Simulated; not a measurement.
# CHGeP (triplet): wB97M-V, B2PLYP, RPA-PBE over vertical spin and charge gaps and displaced geometries, cc-pVDZ

Aim: run CHGeP (triplet) with these functionals over vertical spin and charge gaps and displaced geometries, and hold them against the top wave-function level at the same points.

Method: cc-pVDZ, all electrons in the functionals, frozen cores in the correlation of double hybrids and RPA; program: unnamed code, Gaussian basis.

To be run: wB97M-V, B2PLYP, RPA-PBE, at charge 0, triplet; charge 0, singlet; charge 0, quintet; charge 1, doublet; charge 1, quartet; displaced geometry v1; displaced geometry v2.

24 further runs of the same task are left out: 1 for a known fault of the program, 8 that didn't finish, 15 set aside as unsound or not needed.

### Step 1. The system

The geometry is a PBE0/def2-TZVP stationary point (not a proven minimum). No spin-orbit coupling is included. The filled d shell of Ge may be among the frozen orbitals whatever the setting's name suggests; the logs give the count.

4 atoms, charge 0, spin multiplicity 3.

Atoms are counted from 1 here; the program's logs count them from 0.

Bond lengths: C1–P2 1.549 Å, C1–H4 1.070 Å, P2–Ge3 2.250 Å. Angles: P2–C1–H4 180.0°, C1–P2–Ge3 180.0°.

Coordinates:

```xyz
4
charge 0, multiplicity 3
C     0.0000    0.0000    1.0693
P     0.0000    0.0000   -0.4794
Ge    0.0000    0.0000   -2.7296
H     0.0000    0.0000    2.1398
```

No dispersion term is added; wB97M-V holds VV10 nonlocal correlation.

The geometry shown and the zero of energy belong to the point charge 0, triplet. The yardstick, UCCSD(T), and other wave-function levels (R restricted, U unrestricted, valence and pair active spaces) come from earlier runs.

### Step 2. wB97M-V, charge 0, triplet

The input, in.yaml:

```yaml
crystal:
  periodic: [false, false, false]
  atoms:
    - {symbol: C, position_ang: [0.000000, 0.000000, 1.069273]}
    - {symbol: P, position_ang: [0.000000, 0.000000, -0.479383]}
    - {symbol: Ge, position_ang: [0.000000, 0.000000, -2.729648]}
    - {symbol: H, position_ang: [0.000000, 0.000000, 2.139758]}
basis:
  gaussian: {orbitals: cc-pVDZ}
magnetization: {spin_polarized: true, initial_magnetization: 2}
hamiltonian: {xc: {name: wB97M-V}}
output: {forces: true, orbitals: {seedname: orbitals}}
```

The run is started by

```
$ dft run in.yaml --threads 1 --pin off --events-out ev --progress --plain --max-ram 2393MiB
```

Output, cut to the lines that bear on the results:

```text
Functional definition: wB97M-V
  name "wB97M-V"
  cite "Mardirossian & Head-Gordon, J. Chem. Phys. 144, 214110 (2016) doi:10.1063/1.4952647"
  cite "Becke, J. Chem. Phys. 107, 8554 (1997) doi:10.1063/1.475007"
  cite "Vydrov & Van Voorhis, J. Chem. Phys. 133, 244103 (2010) doi:10.1063/1.3521275"
  # Of w^i u^j: cxij and so on, Table III.
[...]
  gx(w, u) = 1 - cx + cx01*u + cx10*w
  gss(w, u) = css00 + css04*u^4 + css10*w + css20*w^2 + css43*w^4*u^3
  gos(w, u) = cos00 + cos10*w + (cos20 + cos21*u)*w^2 + (cos60 + cos61*u)*w^6
[...]
      + integral(e_c_pw_mod_opposite_spin*gos(b97_w_opposite, b97_u_opposite)) + vv10(b, c)
698 factors; integrals over basis functions are off by at most 1.2e-3 eV
190 factors; integrals over basis functions are off by at most 9.6e-6 eV
[...]
mean field -66851.73939692 eV, -2456.7561091005 hartree, gradient 4.5e-5 eV, S^2 2.065423; 0 other end points of the search recorded, 0 dependent functions left out
[...]
reference -66851.73942802 eV, -2456.7561102431 hartree; 28, 26 occupied and 36, 38 virtual orbitals, 698 factors
Total energy: -66851.73942802 eV, -2456.7561102431 hartree
Atom 0 at     0.000000     0.000000     1.069273 Å, force     0.000000     0.000000    -0.020929 eV/Å
Atom 1 at     0.000000     0.000000    -0.479383 Å, force     0.000000    -0.000000     0.189629 eV/Å
Atom 2 at     0.000000     0.000000    -2.729648 Å, force     0.000000     0.000000    -0.512330 eV/Å
Atom 3 at     0.000000     0.000000     2.139758 Å, force    -0.000000    -0.000000     0.343630 eV/Å
Dipole moment:    -0.000000    -0.000000     0.130496 e Å
```

It took 18 s on 1 thread of Arm Neoverse V2, shared host; peak memory 0.28 GiB.

From the report: ⟨S²⟩ of the determinant 2.065 (pure triplet: 2.00).

### Step 3. wB97M-V, charge 0, singlet

in.yaml, as its differences from that of step 2:

```diff
@@ -9,4 +9,4 @@
   gaussian: {orbitals: cc-pVDZ}
-magnetization: {spin_polarized: true, initial_magnetization: 2}
+magnetization: {spin_polarized: true, initial_magnetization: 0}
 hamiltonian: {xc: {name: wB97M-V}}
-output: {forces: true, orbitals: {seedname: orbitals}}
+output: {orbitals: {seedname: orbitals}}
```

Same command.

Output, cut to the lines that bear on the results:

```text
Functional definition: wB97M-V
  name "wB97M-V"
  cite "Mardirossian & Head-Gordon, J. Chem. Phys. 144, 214110 (2016) doi:10.1063/1.4952647"
  cite "Becke, J. Chem. Phys. 107, 8554 (1997) doi:10.1063/1.475007"
  cite "Vydrov & Van Voorhis, J. Chem. Phys. 133, 244103 (2010) doi:10.1063/1.3521275"
  # Of w^i u^j: cxij and so on, Table III.
[...]
  gx(w, u) = 1 - cx + cx01*u + cx10*w
  gss(w, u) = css00 + css04*u^4 + css10*w + css20*w^2 + css43*w^4*u^3
  gos(w, u) = cos00 + cos10*w + (cos20 + cos21*u)*w^2 + (cos60 + cos61*u)*w^6
[...]
      + integral(e_c_pw_mod_opposite_spin*gos(b97_w_opposite, b97_u_opposite)) + vv10(b, c)
698 factors; integrals over basis functions are off by at most 1.2e-3 eV
190 factors; integrals over basis functions are off by at most 9.6e-6 eV
[...]
mean field -66851.46455459 eV, -2456.7460088311 hartree, gradient 1.8e-5 eV, S^2 1.028457; 7 other end points of the search recorded, 0 dependent functions left out
reference -66851.46458597 eV, -2456.7460099844 hartree; 27, 27 occupied and 37, 37 virtual orbitals, 698 factors
Total energy: -66851.46458597 eV, -2456.7460099844 hartree
```

Wall time 41 s (1 thread of Arm Neoverse V2, shared host); peak memory 0.28 GiB.

From the report: ⟨S²⟩ of the determinant 1.028 (pure singlet: 0.00). The determinant is far from a pure spin state, so its energy mixes those of several spin states (harmless only where they are near-degenerate, as at dissociation).

From charge 0, triplet: +26.5 kJ/mol.

### Step 4. wB97M-V, charge 0, quintet

in.yaml, as its differences from that of step 3:

```diff
@@ -9,4 +9,4 @@
   gaussian: {orbitals: cc-pVDZ}
-magnetization: {spin_polarized: true, initial_magnetization: 0}
+magnetization: {spin_polarized: true, initial_magnetization: 4}
 hamiltonian: {xc: {name: wB97M-V}}
-output: {orbitals: {seedname: orbitals}}
+output: {forces: true, orbitals: {seedname: orbitals}}
```

Launched as before.

Output, cut to the lines that bear on the results:

```text
Functional definition: wB97M-V
  name "wB97M-V"
  cite "Mardirossian & Head-Gordon, J. Chem. Phys. 144, 214110 (2016) doi:10.1063/1.4952647"
  cite "Becke, J. Chem. Phys. 107, 8554 (1997) doi:10.1063/1.475007"
  cite "Vydrov & Van Voorhis, J. Chem. Phys. 133, 244103 (2010) doi:10.1063/1.3521275"
  # Of w^i u^j: cxij and so on, Table III.
[...]
  gx(w, u) = 1 - cx + cx01*u + cx10*w
  gss(w, u) = css00 + css04*u^4 + css10*w + css20*w^2 + css43*w^4*u^3
  gos(w, u) = cos00 + cos10*w + (cos20 + cos21*u)*w^2 + (cos60 + cos61*u)*w^6
[...]
      + integral(e_c_pw_mod_opposite_spin*gos(b97_w_opposite, b97_u_opposite)) + vv10(b, c)
698 factors; integrals over basis functions are off by at most 1.2e-3 eV
190 factors; integrals over basis functions are off by at most 9.6e-6 eV
[...]
mean field -66847.22171143 eV, -2456.5900872209 hartree, gradient 1.6e-5 eV, S^2 6.033323; 5 other end points of the search recorded, 0 dependent functions left out
[...]
reference -66847.22174204 eV, -2456.5900883458 hartree; 29, 25 occupied and 35, 39 virtual orbitals, 698 factors
Total energy: -66847.22174204 eV, -2456.5900883458 hartree
Atom 0 at     0.000000     0.000000     1.069273 Å, force    -0.000000     0.000000     7.072784 eV/Å
Atom 1 at     0.000000     0.000000    -0.479383 Å, force     0.000000    -0.000000    -4.914317 eV/Å
Atom 2 at     0.000000     0.000000    -2.729648 Å, force    -0.000000     0.000000    -2.426763 eV/Å
Atom 3 at     0.000000     0.000000     2.139758 Å, force    -0.000000    -0.000000     0.268296 eV/Å
Dipole moment:    -0.000000    -0.000000     0.399268 e Å
```

It took 55 s on 1 thread of Arm Neoverse V2, shared host; peak memory 0.29 GiB.

From the report: ⟨S²⟩ of the determinant 6.033 (pure quintet: 6.00).

From charge 0, triplet: +435.9 kJ/mol.

### Step 5. wB97M-V, charge 1, doublet

in.yaml, as its differences from that of step 4:

```diff
@@ -9,3 +9,4 @@
   gaussian: {orbitals: cc-pVDZ}
-magnetization: {spin_polarized: true, initial_magnetization: 4}
+total_charge: 1
+magnetization: {spin_polarized: true, initial_magnetization: 1}
 hamiltonian: {xc: {name: wB97M-V}}
```

Launched as before.

Output, cut to the lines that bear on the results:

```text
Functional definition: wB97M-V
  name "wB97M-V"
  cite "Mardirossian & Head-Gordon, J. Chem. Phys. 144, 214110 (2016) doi:10.1063/1.4952647"
  cite "Becke, J. Chem. Phys. 107, 8554 (1997) doi:10.1063/1.475007"
  cite "Vydrov & Van Voorhis, J. Chem. Phys. 133, 244103 (2010) doi:10.1063/1.3521275"
  # Of w^i u^j: cxij and so on, Table III.
[...]
  gx(w, u) = 1 - cx + cx01*u + cx10*w
  gss(w, u) = css00 + css04*u^4 + css10*w + css20*w^2 + css43*w^4*u^3
  gos(w, u) = cos00 + cos10*w + (cos20 + cos21*u)*w^2 + (cos60 + cos61*u)*w^6
[...]
      + integral(e_c_pw_mod_opposite_spin*gos(b97_w_opposite, b97_u_opposite)) + vv10(b, c)
698 factors; integrals over basis functions are off by at most 1.2e-3 eV
190 factors; integrals over basis functions are off by at most 9.6e-6 eV
[...]
mean field -66844.08752674 eV, -2456.4749080580 hartree, gradient 1.2e-5 eV, S^2 0.783518; 2 other end points of the search recorded, 0 dependent functions left out
[...]
reference -66844.08755971 eV, -2456.4749092696 hartree; 27, 26 occupied and 37, 38 virtual orbitals, 698 factors
Total energy: -66844.08755971 eV, -2456.4749092696 hartree
Atom 0 at     0.000000     0.000000     1.069273 Å, force     0.000000    -0.000000    -0.743505 eV/Å
Atom 1 at     0.000000     0.000000    -0.479383 Å, force    -0.000000    -0.000000     1.794150 eV/Å
Atom 2 at     0.000000     0.000000    -2.729648 Å, force    -0.000000     0.000000    -1.657923 eV/Å
Atom 3 at     0.000000     0.000000     2.139758 Å, force    -0.000000     0.000000     0.607278 eV/Å
Dipole moment:    -0.000000    -0.000000     0.250200 e Å
```

Wall time 22 s (1 thread of Arm Neoverse V2, shared host); peak memory 0.28 GiB.

From the report: ⟨S²⟩ of the determinant 0.784 (pure doublet: 0.75).

From charge 0, triplet: +738.3 kJ/mol.

### Step 6. wB97M-V, charge 1, quartet

in.yaml, as its differences from that of step 5:

```diff
@@ -10,4 +10,4 @@
 total_charge: 1
-magnetization: {spin_polarized: true, initial_magnetization: 1}
+magnetization: {spin_polarized: true, initial_magnetization: 3}
 hamiltonian: {xc: {name: wB97M-V}}
-output: {forces: true, orbitals: {seedname: orbitals}}
+output: {orbitals: {seedname: orbitals}}
```

Launched as before.

Output, cut to the lines that bear on the results:

```text
Functional definition: wB97M-V
  name "wB97M-V"
  cite "Mardirossian & Head-Gordon, J. Chem. Phys. 144, 214110 (2016) doi:10.1063/1.4952647"
  cite "Becke, J. Chem. Phys. 107, 8554 (1997) doi:10.1063/1.475007"
  cite "Vydrov & Van Voorhis, J. Chem. Phys. 133, 244103 (2010) doi:10.1063/1.3521275"
  # Of w^i u^j: cxij and so on, Table III.
[...]
  gx(w, u) = 1 - cx + cx01*u + cx10*w
  gss(w, u) = css00 + css04*u^4 + css10*w + css20*w^2 + css43*w^4*u^3
  gos(w, u) = cos00 + cos10*w + (cos20 + cos21*u)*w^2 + (cos60 + cos61*u)*w^6
[...]
      + integral(e_c_pw_mod_opposite_spin*gos(b97_w_opposite, b97_u_opposite)) + vv10(b, c)
698 factors; integrals over basis functions are off by at most 1.2e-3 eV
190 factors; integrals over basis functions are off by at most 9.6e-6 eV
[...]
mean field -66841.73430313 eV, -2456.3884286854 hartree, gradient 4.4e-5 eV, S^2 3.784014; 4 other end points of the search recorded, 0 dependent functions left out
reference -66841.73433529 eV, -2456.3884298669 hartree; 28, 25 occupied and 36, 39 virtual orbitals, 698 factors
Total energy: -66841.73433529 eV, -2456.3884298669 hartree
```

Wall time 42 s (1 thread of Arm Neoverse V2, shared host); peak memory 0.29 GiB.

From the report: ⟨S²⟩ of the determinant 3.784 (pure quartet: 3.75).

From charge 0, triplet: +965.3 kJ/mol.

### Step 7. wB97M-V, displaced geometry v1

The input, in.yaml:

```yaml
crystal:
  periodic: [false, false, false]
  atoms:
    - {symbol: C, position_ang: [0.002337, -0.001845, 1.091494]}
    - {symbol: P, position_ang: [0.001504, -0.017987, -0.468315]}
    - {symbol: Ge, position_ang: [0.049468, 0.041323, -2.761193]}
    - {symbol: H, position_ang: [-0.053309, -0.021491, 2.138015]}
basis:
  gaussian: {orbitals: cc-pVDZ}
magnetization: {spin_polarized: true, initial_magnetization: 2}
hamiltonian: {xc: {name: wB97M-V}}
output: {orbitals: {seedname: orbitals}}
```

The command is unchanged.

Output, cut to the lines that bear on the results:

```text
Functional definition: wB97M-V
  name "wB97M-V"
  cite "Mardirossian & Head-Gordon, J. Chem. Phys. 144, 214110 (2016) doi:10.1063/1.4952647"
  cite "Becke, J. Chem. Phys. 107, 8554 (1997) doi:10.1063/1.475007"
  cite "Vydrov & Van Voorhis, J. Chem. Phys. 133, 244103 (2010) doi:10.1063/1.3521275"
  # Of w^i u^j: cxij and so on, Table III.
[...]
  gx(w, u) = 1 - cx + cx01*u + cx10*w
  gss(w, u) = css00 + css04*u^4 + css10*w + css20*w^2 + css43*w^4*u^3
  gos(w, u) = cos00 + cos10*w + (cos20 + cos21*u)*w^2 + (cos60 + cos61*u)*w^6
[...]
      + integral(e_c_pw_mod_opposite_spin*gos(b97_w_opposite, b97_u_opposite)) + vv10(b, c)
698 factors; integrals over basis functions are off by at most 1.2e-3 eV
189 factors; integrals over basis functions are off by at most 1.0e-5 eV
[...]
mean field -66851.73307844 eV, -2456.7558769005 hartree, gradient 7.1e-5 eV, S^2 2.066093; 0 other end points of the search recorded, 0 dependent functions left out
reference -66851.73310963 eV, -2456.7558780467 hartree; 28, 26 occupied and 36, 38 virtual orbitals, 698 factors
Total energy: -66851.73310963 eV, -2456.7558780467 hartree
```

It took 17 s on 1 thread of Arm Neoverse V2, shared host; peak memory 0.28 GiB.

From the report: ⟨S²⟩ of the determinant 2.066 (pure triplet: 2.00).

From charge 0, triplet: +0.6 kJ/mol.

### Step 8. wB97M-V, displaced geometry v2

The input, in.yaml:

```yaml
crystal:
  periodic: [false, false, false]
  atoms:
    - {symbol: C, position_ang: [0.064568, 0.023749, 1.060114]}
    - {symbol: P, position_ang: [-0.100306, 0.032123, -0.476948]}
    - {symbol: Ge, position_ang: [-0.023685, -0.000301, -2.735393]}
    - {symbol: H, position_ang: [0.059423, -0.055571, 2.152227]}
basis:
  gaussian: {orbitals: cc-pVDZ}
magnetization: {spin_polarized: true, initial_magnetization: 2}
hamiltonian: {xc: {name: wB97M-V}}
output: {forces: true, orbitals: {seedname: orbitals}}
```

Same command.

Output, cut to the lines that bear on the results:

```text
Functional definition: wB97M-V
  name "wB97M-V"
  cite "Mardirossian & Head-Gordon, J. Chem. Phys. 144, 214110 (2016) doi:10.1063/1.4952647"
  cite "Becke, J. Chem. Phys. 107, 8554 (1997) doi:10.1063/1.475007"
  cite "Vydrov & Van Voorhis, J. Chem. Phys. 133, 244103 (2010) doi:10.1063/1.3521275"
  # Of w^i u^j: cxij and so on, Table III.
[...]
  gx(w, u) = 1 - cx + cx01*u + cx10*w
  gss(w, u) = css00 + css04*u^4 + css10*w + css20*w^2 + css43*w^4*u^3
  gos(w, u) = cos00 + cos10*w + (cos20 + cos21*u)*w^2 + (cos60 + cos61*u)*w^6
[...]
      + integral(e_c_pw_mod_opposite_spin*gos(b97_w_opposite, b97_u_opposite)) + vv10(b, c)
698 factors; integrals over basis functions are off by at most 1.2e-3 eV
190 factors; integrals over basis functions are off by at most 7.3e-6 eV
[...]
mean field -66851.73178717 eV, -2456.7558294470 hartree, gradient 4.6e-5 eV, S^2 2.063959; 0 other end points of the search recorded, 0 dependent functions left out
[...]
reference -66851.73181850 eV, -2456.7558305986 hartree; 28, 26 occupied and 36, 38 virtual orbitals, 698 factors
Total energy: -66851.73181850 eV, -2456.7558305986 hartree
Atom 0 at     0.064568     0.023749     1.060114 Å, force    -0.052610    -0.139130     1.107152 eV/Å
Atom 1 at    -0.100306     0.032123    -0.476948 Å, force    -0.005172     0.018341    -0.089721 eV/Å
Atom 2 at    -0.023685    -0.000301    -2.735393 Å, force     0.002787     0.009953    -0.450004 eV/Å
Atom 3 at     0.059423    -0.055571     2.152227 Å, force     0.054995     0.110836    -0.567427 eV/Å
Dipole moment:    -0.012639    -0.016966     0.139598 e Å
```

Run time: 20 s. Hardware: 1 thread of Arm Neoverse V2, shared host; peak memory 0.28 GiB.

From the report: ⟨S²⟩ of the determinant 2.064 (pure triplet: 2.00).

From charge 0, triplet: +0.7 kJ/mol.

### Step 9. B2PLYP, charge 0, triplet

The input, in.yaml:

```yaml
crystal:
  periodic: [false, false, false]
  atoms:
    - {symbol: C, position_ang: [0.000000, 0.000000, 1.069273]}
    - {symbol: P, position_ang: [0.000000, 0.000000, -0.479383]}
    - {symbol: Ge, position_ang: [0.000000, 0.000000, -2.729648]}
    - {symbol: H, position_ang: [0.000000, 0.000000, 2.139758]}
basis:
  gaussian: {orbitals: cc-pVDZ}
magnetization: {spin_polarized: true, initial_magnetization: 2}
hamiltonian: {xc: {name: B2PLYP}}
correlation: {electrons: outside_noble_gas}
```

Same command.

Output, cut to the lines that bear on the results:

```text
Functional definition: B2PLYP
  name "B2PLYP"
  cite "Grimme, J. Chem. Phys. 124, 034108 (2006) doi:10.1063/1.2148954"
  cite "Becke, Phys. Rev. A 38, 3098 (1988) doi:10.1103/PhysRevA.38.3098"
  cite "Lee, Yang & Parr, Phys. Rev. B 37, 785 (1988) doi:10.1103/PhysRevB.37.785"
[...]
698 factors; integrals over basis functions are off by at most 1.2e-3 eV
[...]
mean field -66837.00992304 eV, -2456.2148109194 hartree, gradient 2.9e-6 eV, S^2 2.160084; 0 other end points of the search recorded, 0 dependent functions left out
20 core orbitals not correlated: weight in the atoms' cores, before any rotation towards them, 0.999 or more for the frozen orbitals, at most 0.000 for the correlated occupied ones
reference -66837.01005713 eV, -2456.2148158471 hartree; 8, 6 occupied and 36, 38 virtual orbitals, 698 factors
second order -10.31066673 eV of doubles, -0.00000000 eV of singles
Total energy: -66839.79393715 eV, -2456.3171215507 hartree
```

Run time: 3.7 s. Hardware: 1 thread of Arm Neoverse V2, shared host.

From the report: ⟨S²⟩ of the determinant 2.160 (pure triplet: 2.00).

### Step 10. B2PLYP, charge 0, singlet

in.yaml, as its differences from that of step 9:

```diff
@@ -9,3 +9,3 @@
   gaussian: {orbitals: cc-pVDZ}
-magnetization: {spin_polarized: true, initial_magnetization: 2}
+magnetization: {spin_polarized: true, initial_magnetization: 0}
 hamiltonian: {xc: {name: B2PLYP}}
```

The command is unchanged.

Output, cut to the lines that bear on the results:

```text
Functional definition: B2PLYP
  name "B2PLYP"
  cite "Grimme, J. Chem. Phys. 124, 034108 (2006) doi:10.1063/1.2148954"
  cite "Becke, Phys. Rev. A 38, 3098 (1988) doi:10.1103/PhysRevA.38.3098"
  cite "Lee, Yang & Parr, Phys. Rev. B 37, 785 (1988) doi:10.1103/PhysRevB.37.785"
[...]
698 factors; integrals over basis functions are off by at most 1.2e-3 eV
[...]
mean field -66836.69201056 eV, -2456.2031278510 hartree, gradient 3.2e-6 eV, S^2 1.068733; 6 other end points of the search recorded, 0 dependent functions left out
20 core orbitals not correlated: weight in the atoms' cores, before any rotation towards them, 0.999 or more for the frozen orbitals, at most 0.000 for the correlated occupied ones
reference -66836.69214422 eV, -2456.2031327629 hartree; 7, 7 occupied and 37, 37 virtual orbitals, 698 factors
second order -10.82227333 eV of doubles, -0.00000000 eV of singles
Total energy: -66839.61415802 eV, -2456.3105147895 hartree
```

Wall time 12 s (1 thread of Arm Neoverse V2, shared host).

From the report: ⟨S²⟩ of the determinant 1.069 (pure singlet: 0.00). The determinant is far from a pure spin state, so its energy mixes those of several spin states (harmless only where they are near-degenerate, as at dissociation).

From charge 0, triplet: +17.3 kJ/mol.

### Step 11. B2PLYP, charge 0, quintet

in.yaml, as its differences from that of step 10:

```diff
@@ -9,3 +9,3 @@
   gaussian: {orbitals: cc-pVDZ}
-magnetization: {spin_polarized: true, initial_magnetization: 0}
+magnetization: {spin_polarized: true, initial_magnetization: 4}
 hamiltonian: {xc: {name: B2PLYP}}
```

Same command.

Output, cut to the lines that bear on the results:

```text
Functional definition: B2PLYP
  name "B2PLYP"
  cite "Grimme, J. Chem. Phys. 124, 034108 (2006) doi:10.1063/1.2148954"
  cite "Becke, Phys. Rev. A 38, 3098 (1988) doi:10.1103/PhysRevA.38.3098"
  cite "Lee, Yang & Parr, Phys. Rev. B 37, 785 (1988) doi:10.1103/PhysRevB.37.785"
[...]
698 factors; integrals over basis functions are off by at most 1.2e-3 eV
[...]
mean field -66832.96278492 eV, -2456.0660813365 hartree, gradient 1.9e-6 eV, S^2 6.065563; 7 other end points of the search recorded, 0 dependent functions left out
20 core orbitals not correlated: weight in the atoms' cores, before any rotation towards them, 0.999 or more for the frozen orbitals, at most 0.000 for the correlated occupied ones
reference -66832.96291555 eV, -2456.0660861370 hartree; 9, 5 occupied and 35, 39 virtual orbitals, 698 factors
second order -8.45160881 eV of doubles, -0.00000000 eV of singles
Total energy: -66835.24484992 eV, -2456.1499456787 hartree
```

It took 14 s on 1 thread of Arm Neoverse V2, shared host.

From the report: ⟨S²⟩ of the determinant 6.066 (pure quintet: 6.00).

From charge 0, triplet: +438.9 kJ/mol.

### Step 12. B2PLYP, charge 1, doublet

in.yaml, as its differences from that of step 11:

```diff
@@ -9,3 +9,4 @@
   gaussian: {orbitals: cc-pVDZ}
-magnetization: {spin_polarized: true, initial_magnetization: 4}
+total_charge: 1
+magnetization: {spin_polarized: true, initial_magnetization: 1}
 hamiltonian: {xc: {name: B2PLYP}}
```

The command is unchanged.

Output, cut to the lines that bear on the results:

```text
Functional definition: B2PLYP
  name "B2PLYP"
  cite "Grimme, J. Chem. Phys. 124, 034108 (2006) doi:10.1063/1.2148954"
  cite "Becke, Phys. Rev. A 38, 3098 (1988) doi:10.1103/PhysRevA.38.3098"
  cite "Lee, Yang & Parr, Phys. Rev. B 37, 785 (1988) doi:10.1103/PhysRevB.37.785"
[...]
698 factors; integrals over basis functions are off by at most 1.2e-3 eV
[...]
mean field -66829.48910008 eV, -2455.9384257732 hartree, gradient 7.8e-6 eV, S^2 0.916219; 2 other end points of the search recorded, 0 dependent functions left out
20 core orbitals not correlated: weight in the atoms' cores, before any rotation towards them, 0.999 or more for the frozen orbitals, at most 0.000 for the correlated occupied ones
reference -66829.48922965 eV, -2455.9384305347 hartree; 7, 6 occupied and 37, 38 virtual orbitals, 698 factors
second order -10.16723060 eV of doubles, -0.00000000 eV of singles
Total energy: -66832.23438191 eV, -2456.0393130196 hartree
```

Run time: 7 s. Hardware: 1 thread of Arm Neoverse V2, shared host.

From the report: ⟨S²⟩ of the determinant 0.916 (pure doublet: 0.75).

From charge 0, triplet: +729.4 kJ/mol.

(Continued in part 2 of 2.)
